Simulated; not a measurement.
# TiBr2F: a trial structure relaxed, part 3 of 3

Aim: relax a trial structure of TiBr2F and see where it ends.

DFT PBE, scalar-relativistic, plane waves, PAW.

## Step 4: Relaxation on the finer mesh

The end of the coarse run is made exact in the group found at a tolerance of 0.06 Å and reduced to its primitive cell.

File input.yaml:

```yaml
crystal:
  lattice:
    - [4.0869109239, 0.0, 0.0]
    - [0.0, 4.0869109239, 0.0]
    - [0.0, 0.0, 4.9698293104]
  atoms:
    - { symbol: Ti, position: [0.0, 0.0, 0.0], spin: 1.39 }
    - { symbol: Br, position: [0.0, 0.0, 0.5] }
    - { symbol: Br, position: [0.5, 0.5, 0.0] }
    - { symbol: F, position: [0.5, 0.5, 0.5] }
basis:
  ecutwfc: 420
kpoints:
  mp_grid: { grid: [12, 12, 10] }
hamiltonian:
  xc: pbe
scf:
  occupations: { method: gaussian, width: 0.1 }
output:
  forces: true
  stress: true
  eigenvalues: true
  populations: true
magnetization:
  spin_polarized: true
relax:
  adjacent_minimum: "off"
  f_tol: 0.01
  max_steps: 80
  cell: { stress_tol: 0.05 }
```

On the command line:

```
$ dft run input.yaml --threads 1 --pin off --max-ram 2560MiB --backend cpu --events-out ev --progress --plain --runs-dir out
```

Log:

```text
Warning: RAYON_NUM_THREADS=1 ignored (pool sized by the plan → 1); use --threads N
Engine: dft, x86_64-unknown-linux-gnu
Pseudopotentials: kind: paw
Pseudopotential: Ti, paw, valence charge 12, recommended cutoff 420 eV (normal), Ti.paw
Pseudopotential: Br, paw, valence charge 7, recommended cutoff 420 eV (normal), Br.paw
Pseudopotential: F, paw, valence charge 7, recommended cutoff 420 eV (normal), F.paw
Functional definition: PBE
  parameter kappa = 0.804
  parameter beta = 0.06672455060314922
  exchange = pbe_x(kappa = kappa, mu = beta*pi^2/3)
  correlation = pbe_c(beta = beta)
Crystal: 4 atoms, lattice volume = 83.010 Å³
Basis set: ecut = 420 eV, 1625 PW (Γ), exchange–correlation on 60×60×72 points (8 copies of the dense FFT grid, shifted against one another)
Bands: 22, of which v1, the nominal top of the filled ones, is band 17 counted from 1 (16 counted from 0)
Symmetry: 16 space group operations
Space group: P4/mmm (ITA 123), of the structure as read, at distance tolerance 4.4e-5 Å
Magnetic group: BNS 123.339 (UNI 999), of the structure as read, at distance tolerance 4.4e-5 Å
k-points: 168 of 1440
Non-local potential: Ti, projectors of the file, l = 0: 3, l = 1: 2, l = 2: 3, l = 3: 1
Non-local potential: Br, projectors of the file, l = 0: 2, l = 1: 2, l = 2: 2
Non-local potential: F, projectors of the file, l = 0: 2, l = 1: 2, l = 2: 1
PAW form: soft (Blöchl's): semilocal exchange-correlation on the pseudo side does not see the compensation charge
PAW one-centre angular grid: Ti, 590 points (default); XC on 64 Gauss nodes
PAW one-centre angular grid: Br, 110 points (default); XC on 64 Gauss nodes
PAW one-centre angular grid: F, 110 points (default); XC on 64 Gauss nodes
Initial density: superposition of atomic densities (chi_scale 0.1, normalization cell, long waves kept (reshape's long-wave potential 0.20 eV rms))
Starting moments: Σ|m| = 1.39 μB on 1 of 4 sites
Initial wavefunctions: pseudopotential atomic-orbital guess
Functional: x = pbe(κ = 0.804, μ = 0.2195149727645171), c = pbe(β = 0.06672455060314922)
SCF iter   1: F=—  HF=-8878.087699 eV  |F-HF|=—  |Δ(HF+E_count)|=         —  Δρ=1.96e-1 (↑1.96e-1 ↓1.81e-1)  dr2=1.79e2  dr2_m=2.97e-1  M=1.871 μB ∫|m|=1.881 μB  β_m=0.30  ethr=3.10e-3  ⟨swp⟩=5.8  Hψ=36950  notcnv=0
Mixer restart at iter 1: flushing history
preconditioner: auto → Kerker (q_TF=auto, 2.339 Å⁻¹)  [metal: Δε(μ)=0.001 eV  Ē_g=8.081 eV  σ=0.100 eV  W_gap=0.01  n_scr=18 (ndim 8)  ℏωp=20.4 eV  f_vac=0.000  D(μ)=12.08/eV (n_scr^D=204)]
spin=Collinear: Kerker preconditioning applied to the charge; magnetization (m = ρ↑ − ρ↓) channel mixes plain (no charge-response kernel on spin).
SCF iter   2: F=—  HF=-8876.504132 eV  |F-HF|=—  |Δ(HF+E_count)|=    1.58e0  Δρ=6.94e-2 (↑6.69e-2 ↓6.94e-2)  dr2=9.55e0  dr2_m=7.04e-2  M=1.070 μB ∫|m|=1.756 μB  β_m=0.27  ethr=3.10e-3  ⟨swp⟩=4.0  Hψ=25285  notcnv=0  defer=38
SCF iter   3: F=—  HF=-8874.769645 eV  |F-HF|=—  |Δ(HF+E_count)|=    1.73e0  Δρ=3.39e-2 (↑3.27e-2 ↓3.39e-2)  dr2=2.65e0  dr2_m=3.61e-2  M=1.319 μB ∫|m|=1.808 μB  β_m=0.64  ethr=3.10e-3  ⟨swp⟩=2.0  Hψ=15895  notcnv=0  defer=207
SCF iter   4: F=—  HF=-8874.399202 eV  |F-HF|=—  |Δ(HF+E_count)|=   3.70e-1  Δρ=2.16e-2 (↑2.16e-2 ↓1.70e-2)  dr2=1.37e0  dr2_m=2.95e-2  M=1.687 μB ∫|m|=2.077 μB  β_m=0.79  ethr=3.10e-3  ⟨swp⟩=2.4  Hψ=15548  notcnv=0  defer=208
SCF iter   5: F=—  HF=-8874.279260 eV  |F-HF|=—  |Δ(HF+E_count)|=   1.20e-1  Δρ=5.48e-3 (↑5.19e-3 ↓5.48e-3)  dr2=5.35e-2  dr2_m=3.96e-3  M=1.516 μB ∫|m|=2.017 μB  β_m=0.77  ethr=3.10e-3  ⟨swp⟩=2.0  Hψ=12266  notcnv=0  defer=193
SCF iter   6: F=—  HF=-8874.284372 eV  |F-HF|=—  |Δ(HF+E_count)|=         —  Δρ=3.33e-3 (↑2.81e-3 ↓3.33e-3)  dr2=2.20e-2  dr2_m=2.98e-3  M=1.498 μB ∫|m|=1.944 μB  β_m=0.77  ethr=1.62e-4  ⟨swp⟩=2.3  Hψ=10438  notcnv=0  defer=194
Mixer restart at iter 6: flushing history
SCF iter   7: F=—  HF=-8874.283994 eV  |F-HF|=—  |Δ(HF+E_count)|=   3.78e-4  Δρ=4.32e-3 (↑4.32e-3 ↓3.00e-3)  dr2=2.18e-2  dr2_m=3.30e-3  M=1.439 μB ∫|m|=1.877 μB  β_m=0.85  ethr=6.65e-5  ⟨swp⟩=2.0  Hψ=10917  notcnv=0  defer=196
SCF iter   8: F=—  HF=-8874.286934 eV  |F-HF|=—  |Δ(HF+E_count)|=   2.94e-3  Δρ=4.38e-3 (↑4.38e-3 ↓4.26e-3)  dr2=4.73e-2  dr2_m=2.63e-3  M=1.531 μB ∫|m|=1.938 μB  β_m=0.64  ethr=6.59e-5  ⟨swp⟩=2.0  Hψ=14489  notcnv=0  defer=195
SCF iter   9: F=—  HF=-8874.282924 eV  |F-HF|=—  |Δ(HF+E_count)|=   4.01e-3  Δρ=8.01e-4 (↑7.24e-4 ↓8.01e-4)  dr2=1.59e-3  dr2_m=1.72e-4  M=1.486 μB ∫|m|=1.891 μB  β_m=0.82  ethr=6.59e-5  ⟨swp⟩=2.0  Hψ=10134  notcnv=0  defer=192
SCF iter  10: F=—  HF=-8874.283063 eV  |F-HF|=—  |Δ(HF+E_count)|=   1.38e-4  Δρ=3.40e-4 (↑2.44e-4 ↓3.40e-4)  dr2=2.82e-4  dr2_m=6.68e-6  M=1.488 μB ∫|m|=1.881 μB  β_m=0.81  ethr=4.81e-6  ⟨swp⟩=2.1  Hψ=11014  notcnv=0  defer=193
SCF iter  11: F=—  HF=-8874.283058 eV  |F-HF|=—  |Δ(HF+E_count)|=   4.54e-6  Δρ=8.68e-5 (↑8.68e-5 ↓5.49e-5)  dr2=1.17e-5  dr2_m=9.71e-7  M=1.483 μB ∫|m|=1.876 μB  β_m=0.90  ethr=8.56e-7  ⟨swp⟩=2.3  Hψ=9827  notcnv=0  defer=193
SCF iter  12: F=—  HF=-8874.283069 eV  |F-HF|=—  |Δ(HF+E_count)|=   1.12e-5  Δρ=6.98e-5 (↑6.98e-5 ↓3.86e-5)  dr2=8.68e-6  dr2_m=8.91e-7  M=1.483 μB ∫|m|=1.875 μB  β_m=0.95  ethr=3.56e-8  ⟨swp⟩=2.3  Hψ=12628  notcnv=0  defer=193
SCF iter  13: F=—  HF=-8874.283070 eV  |F-HF|=—  |Δ(HF+E_count)|=   1.13e-6  Δρ=2.20e-5 (↑2.20e-5 ↓6.61e-6)  dr2=4.66e-7  dr2_m=1.02e-7  M=1.484 μB ∫|m|=1.876 μB  β_m=0.97  ethr=2.63e-8  ⟨swp⟩=2.3  Hψ=11796  notcnv=0  defer=193
SCF iter  14: F=—  HF=-8874.283071 eV  |F-HF|=—  |Δ(HF+E_count)|=   2.50e-7  Δρ=1.22e-5 (↑1.22e-5 ↓2.77e-6)  dr2=2.91e-7  dr2_m=1.99e-8  M=1.483 μB ∫|m|=1.877 μB  β_m=0.99  ethr=1.41e-9  ⟨swp⟩=2.7  Hψ=12457  notcnv=0  defer=193
SCF iter  15: F=—  HF=-8874.283071 eV  |F-HF|=—  |Δ(HF+E_count)|=   9.18e-9  Δρ=3.73e-6 (↑3.11e-6 ↓3.73e-6)  dr2=1.03e-8  dr2_m=6.26e-9  M=1.483 μB ∫|m|=1.876 μB  β_m=0.99  ethr=8.82e-10  ⟨swp⟩=1.7  Hψ=8184  notcnv=0  defer=193
SCF iter  16: F=-8874.283071 eV  HF=-8874.283071 eV  |F-HF|=9.48e-10  |Δ(HF+E_count)|=   5.03e-9  Δρ=1.02e-6 (↑1.02e-6 ↓7.17e-7)  dr2=1.53e-9  dr2_m=1.65e-10  M=1.483 μB ∫|m|=1.876 μB  ethr=3.13e-11  ⟨swp⟩=5.7  Hψ=28737  notcnv=0
SCF 1 converged in 16 iterations: F = -8874.283071 eV  dr2 = 1.53e-9
relax step   1: F+E_penalty+E_count = -8874.28307060 eV  Δ(F+E_penalty+E_count) = +0.000e0 eV  max|allowed force component| = 3.816e-29 eV/Å  Δτ_max = 0.0000 Å  P = -0.223 GPa  Ω = 83.010 Å³  (16 SCF iters, dr2 threshold 1.00e-7 eV, accepted)
[... 19 lines left out ...]
relax step   2: F+E_penalty+E_count = -8874.28414537 eV  Δ(F+E_penalty+E_count) = -1.075e-3 eV  max|allowed force component| = 2.211e-28 eV/Å  Δτ_max = 0.0000 Å  P = +0.006 GPa  Ω = 82.964 Å³  energy of the carried Pulay correction = -1.031e-5 eV  (10 SCF iters, dr2 threshold 4.00e-7 eV, accepted)
[... 14 lines left out ...]
relax step   3: F+E_penalty+E_count = -8874.28401847 eV  Δ(F+E_penalty+E_count) = +1.269e-4 eV  max|allowed force component| = 4.930e-30 eV/Å  Δτ_max = 0.0000 Å  P = -0.018 GPa  Ω = 83.120 Å³  energy of the carried Pulay correction = -1.838e-4 eV  (9 SCF iters, dr2 threshold 2.96e-8 eV, accepted)
[... 13 lines left out ...]
relax step   4: F+E_penalty+E_count = -8874.28423616 eV  Δ(F+E_penalty+E_count) = -2.177e-4 eV  max|allowed force component| = 4.339e-30 eV/Å  Δτ_max = 0.0000 Å  P = -0.014 GPa  Ω = 83.120 Å³  stress off target by 1.71e-2 GPa  SCF on the basis re-selected at this cell (its energy is not comparable with the rows above)  (8 SCF iters)
basis re-selected at this cell: Δ(F+E_penalty+E_count) = -2.177e-4 eV, ΔP = +0.004 GPa vs the last step (what re-selecting the basis moved, of the pressure what is left beyond the Pulay correction that the steps carried, after the strain that the cell walked since its last selection, with what the two solves' SCF thresholds leave and, on support functions, any second-order correction that the steps lacked; it is no measure of the basis error at this ecutwfc). This SCF's stress stands 1.71e-2 GPa from its target on what of the cell is left free (relax.cell.stress_tol is 5.00e-2 GPa) and its largest allowed force component is 4.34e-30 eV/Å (relax.f_tol is 1.00e-2 eV/Å): within both
SCF converged after 8 iterations
Magnetization: 1.5091 μB (17.2545 up, 15.7455 down)
Absolute magnetization: 1.8736 μB (∫|ρ↑−ρ↓|, with the PAW one-centre terms)
Spin contamination: 0.0774 ħ² per cell (⟨S²⟩ above its minimum at these occupations)
Per-site moments (μB) at R_I (Å): [(1.2649481481021596, 1.0206441836497755), (-0.08542614968658702, 1.0206441836497755), (-0.04695588822455506, 1.0206441836497755), (-0.018716564256112577, 1.0206441836497755)]
Free energy (F): -8874.284236 eV
Harris-Foulkes:  -8874.284236 eV  (|F-HF|=1.82e-12)
Internal energy: -8874.272792 eV  (E = F + TS)
E sigma→0 (E₀):  -8874.278514 eV
Entropy (-TS):   -0.011444 eV (-2.861 meV/atom)
Fermi energy:    6.490777 eV
--- Per-component energies (eV) ---
  E_band       = -267.224951
  E_kinetic    = 741.535373
  E_local      = -2095.269901  (includes V_loc(G=0)·N_el)
  E_nonlocal   = 225.850647
  E_hartree    = 774.940570
  E_xc         = -703.398536
  E_vxc        = -427.676160  (∫ρ·V_xc dr)
  E_paw        = -5742.551722  (= ΣΔE_a)
  E_vpaw       = -261.548148  (= ΣTr[D̂ρ^β])
  E_aug_tail   = 0.002161  (compensation charges beyond the density's cutoff)
  E_ewald      = -2075.381382
  E_smearing   = -0.011444  (= −TS)
  E_closure    = -0.000000  (closes the sum)
  Σ components = -8874.284236   (vs F -8874.284236, Δ=0.00e0)
--- Forces (eV/Å), atoms counted from 1 ---
  atom   1  Ti    -0.00000000    -0.00000000     0.00000000
  atom   2  Br    -0.00000000     0.00000000     0.00000000
  atom   3  Br    -0.00000000     0.00000000     0.00000000
  atom   4  F      0.00000000     0.00000000     0.00000000
  max |Σ_I F_I| component: 7.89e-30 eV/Å
--- Stress (GPa, compression-positive) ---
       -0.012252       0.000000       0.000000
        0.000000      -0.012252       0.000000
        0.000000       0.000000      -0.017130
  P = ⅓ Tr σ = -0.0139 GPa (-0.139 kbar)
--- Band table (eV; the first three rows and the last of 336) ---
  k-point 0 ↑: bands = ["-51.7135", "-28.0510", "-27.9747", "-27.9747", "-14.2952", "-9.5370", "-8.8118", "0.7430", "2.0962", "2.0962", "2.9380", "3.9006", "3.9006", "5.1661", "5.6103", "5.6103", "6.1791", "6.1791", "6.4715", "6.6387", "6.9352", "8.3207"]
  k-point 1 ↑: bands = ["-51.7135", "-28.0514", "-27.9747", "-27.9747", "-14.2901", "-9.5461", "-8.8035", "0.8112", "2.1222", "2.1222", "2.7818", "3.8133", "3.8133", "5.1702", "5.5289", "5.5289", "6.3603", "6.3603", "6.4827", "6.6398", "6.7418", "8.6685"]
  k-point 2 ↑: bands = ["-51.7135", "-28.0525", "-27.9746", "-27.9746", "-14.2766", "-9.5733", "-8.7770", "0.9461", "2.1993", "2.1993", "2.5191", "3.5937", "3.5937", "5.1809", "5.4124", "5.4124", "6.1516", "6.5884", "6.6428", "6.7257", "6.7257", "9.5475"]
  k-point 167 ↓: bands = ["-50.3840", "-27.0304", "-26.5001", "-26.5001", "-14.2307", "-9.4781", "-8.6822", "1.0638", "1.5245", "1.5245", "1.9751", "1.9751", "3.7306", "4.0470", "5.5780", "5.5780", "7.8053", "7.9161", "8.4241", "8.4241", "8.7983", "13.7026"]
--- Relaxed structure (3 steps of the walk, 3 accepted, 1 SCFs on fresh bases) ---
  F+E_penalty+E_count = -8874.28423616 eV   max|allowed force component| = 4.339e-30 eV/Å   (the final SCF, on the basis selected at the relaxed cell)
  cell:  # Å, volume = 83.1199 Å³
    - [4.098381858866838, 1.3532757993421263e-34, 0.0]
    - [1.3532757993421263e-34, 4.098381858866838, 0.0]
    - [0.0, 0.0, 4.948577860120124]
  atoms:
    - { symbol: Ti, position: [6.61535584512146e-37, -6.902980012300654e-38, 0.0] }
    - { symbol: Br, position: [-1.6682201696393246e-37, 2.3009933374335512e-38, 0.49999999999999994] }
    - { symbol: Br, position: [0.49999999999999994, 0.49999999999999994, 0.0] }
    - { symbol: F, position: [0.49999999999999994, 0.49999999999999994, 0.49999999999999994] }
--- Löwdin populations: 4 sites ---
  site symbol       q [e]    m [muB]
     0     Ti     11.2011     1.7000
     1     Br      7.0137    -0.1307
     2     Br      7.0273    -0.0677
     3      F      7.5990    -0.0168
  spilling = 0.004815 (of n_electrons = 33.000000)
```

Wall time 8.2 min (1 thread of Intel Xeon at 2.50GHz (Skylake/Cascade Lake), shared host); peak memory 0.75 GiB.

The steps of the relaxation:

```
step  E - E(step 1) (eV/cell)  largest force component (eV/Å)  pressure (GPa)  volume (Å³)
   1                   0.0000                          0.0000           -0.22        83.01
   2                  -0.0011                          0.0000            0.01        82.96
   3                  -0.0009                          0.0000           -0.02        83.12
   4                  -0.0012                          0.0000           -0.01        83.12
```

Step 1 is the start. Step 4 repeats the geometry before it on a plane-wave basis chosen anew for that cell, so its energy need not be comparable with the rows above.

|  | before | after | change |
| --- | --- | --- | --- |
| a (Å) | 4.087 | 4.098 | +0.3 % |
| b (Å) | 4.087 | 4.098 | +0.3 % |
| c (Å) | 4.970 | 4.949 | -0.4 % |
| volume (Å³/atom) | 20.75 | 20.78 | +0.1 % |
| shortest distance (Å) | 2.485 | 2.474 | -0.4 % |
| space group (0.01 Å) | P4/mmm | P4/mmm | same |

The run keeps the 16 symmetry operations of the start, so it could not have lowered the symmetry.

By site:

```csv
atom,moment in the atom's sphere (μB),Löwdin electrons
Ti1,1.26,11.20
Br2,-0.09,7.01
Br3,-0.05,7.03
F4,-0.02,7.60
```

The Löwdin counts miss 0.16 of the 33 electrons, which the atomic orbitals do not span, so they are no charges.

## Step 5: Results

What follows sums up all 3 parts. Changes of volume or cell count from the first structure of part 1.

| quantity | value |
| --- | --- |
| symmetry at the end (tolerance 0.05 Å) | space group P4/mmm (No. 123) |
| conventional cell | a = 4.098 Å, b = 4.098 Å, c = 4.949 Å, α = 90.00°, β = 90.00°, γ = 90.00° |
| volume | 20.78 Å³/atom |
| energy over the elements (uncorrected; H, N, O, F and Cl as molecules) | -0.66 eV/atom |
| gap on the mesh | none (metal) |
| total moment | 1.51 μB/cell |

**Reading.** The space group P4/mmm (No. 123) is kept, and the volume per atom shrinks by 15.1 % from the first guess. A negative formation energy is needed for stability but isn't enough; other structures and compounds were not set against it here. No finished test with a distortion of lower symmetry is shown, so the end may be a saddle point. Other magnetic orders were not searched.
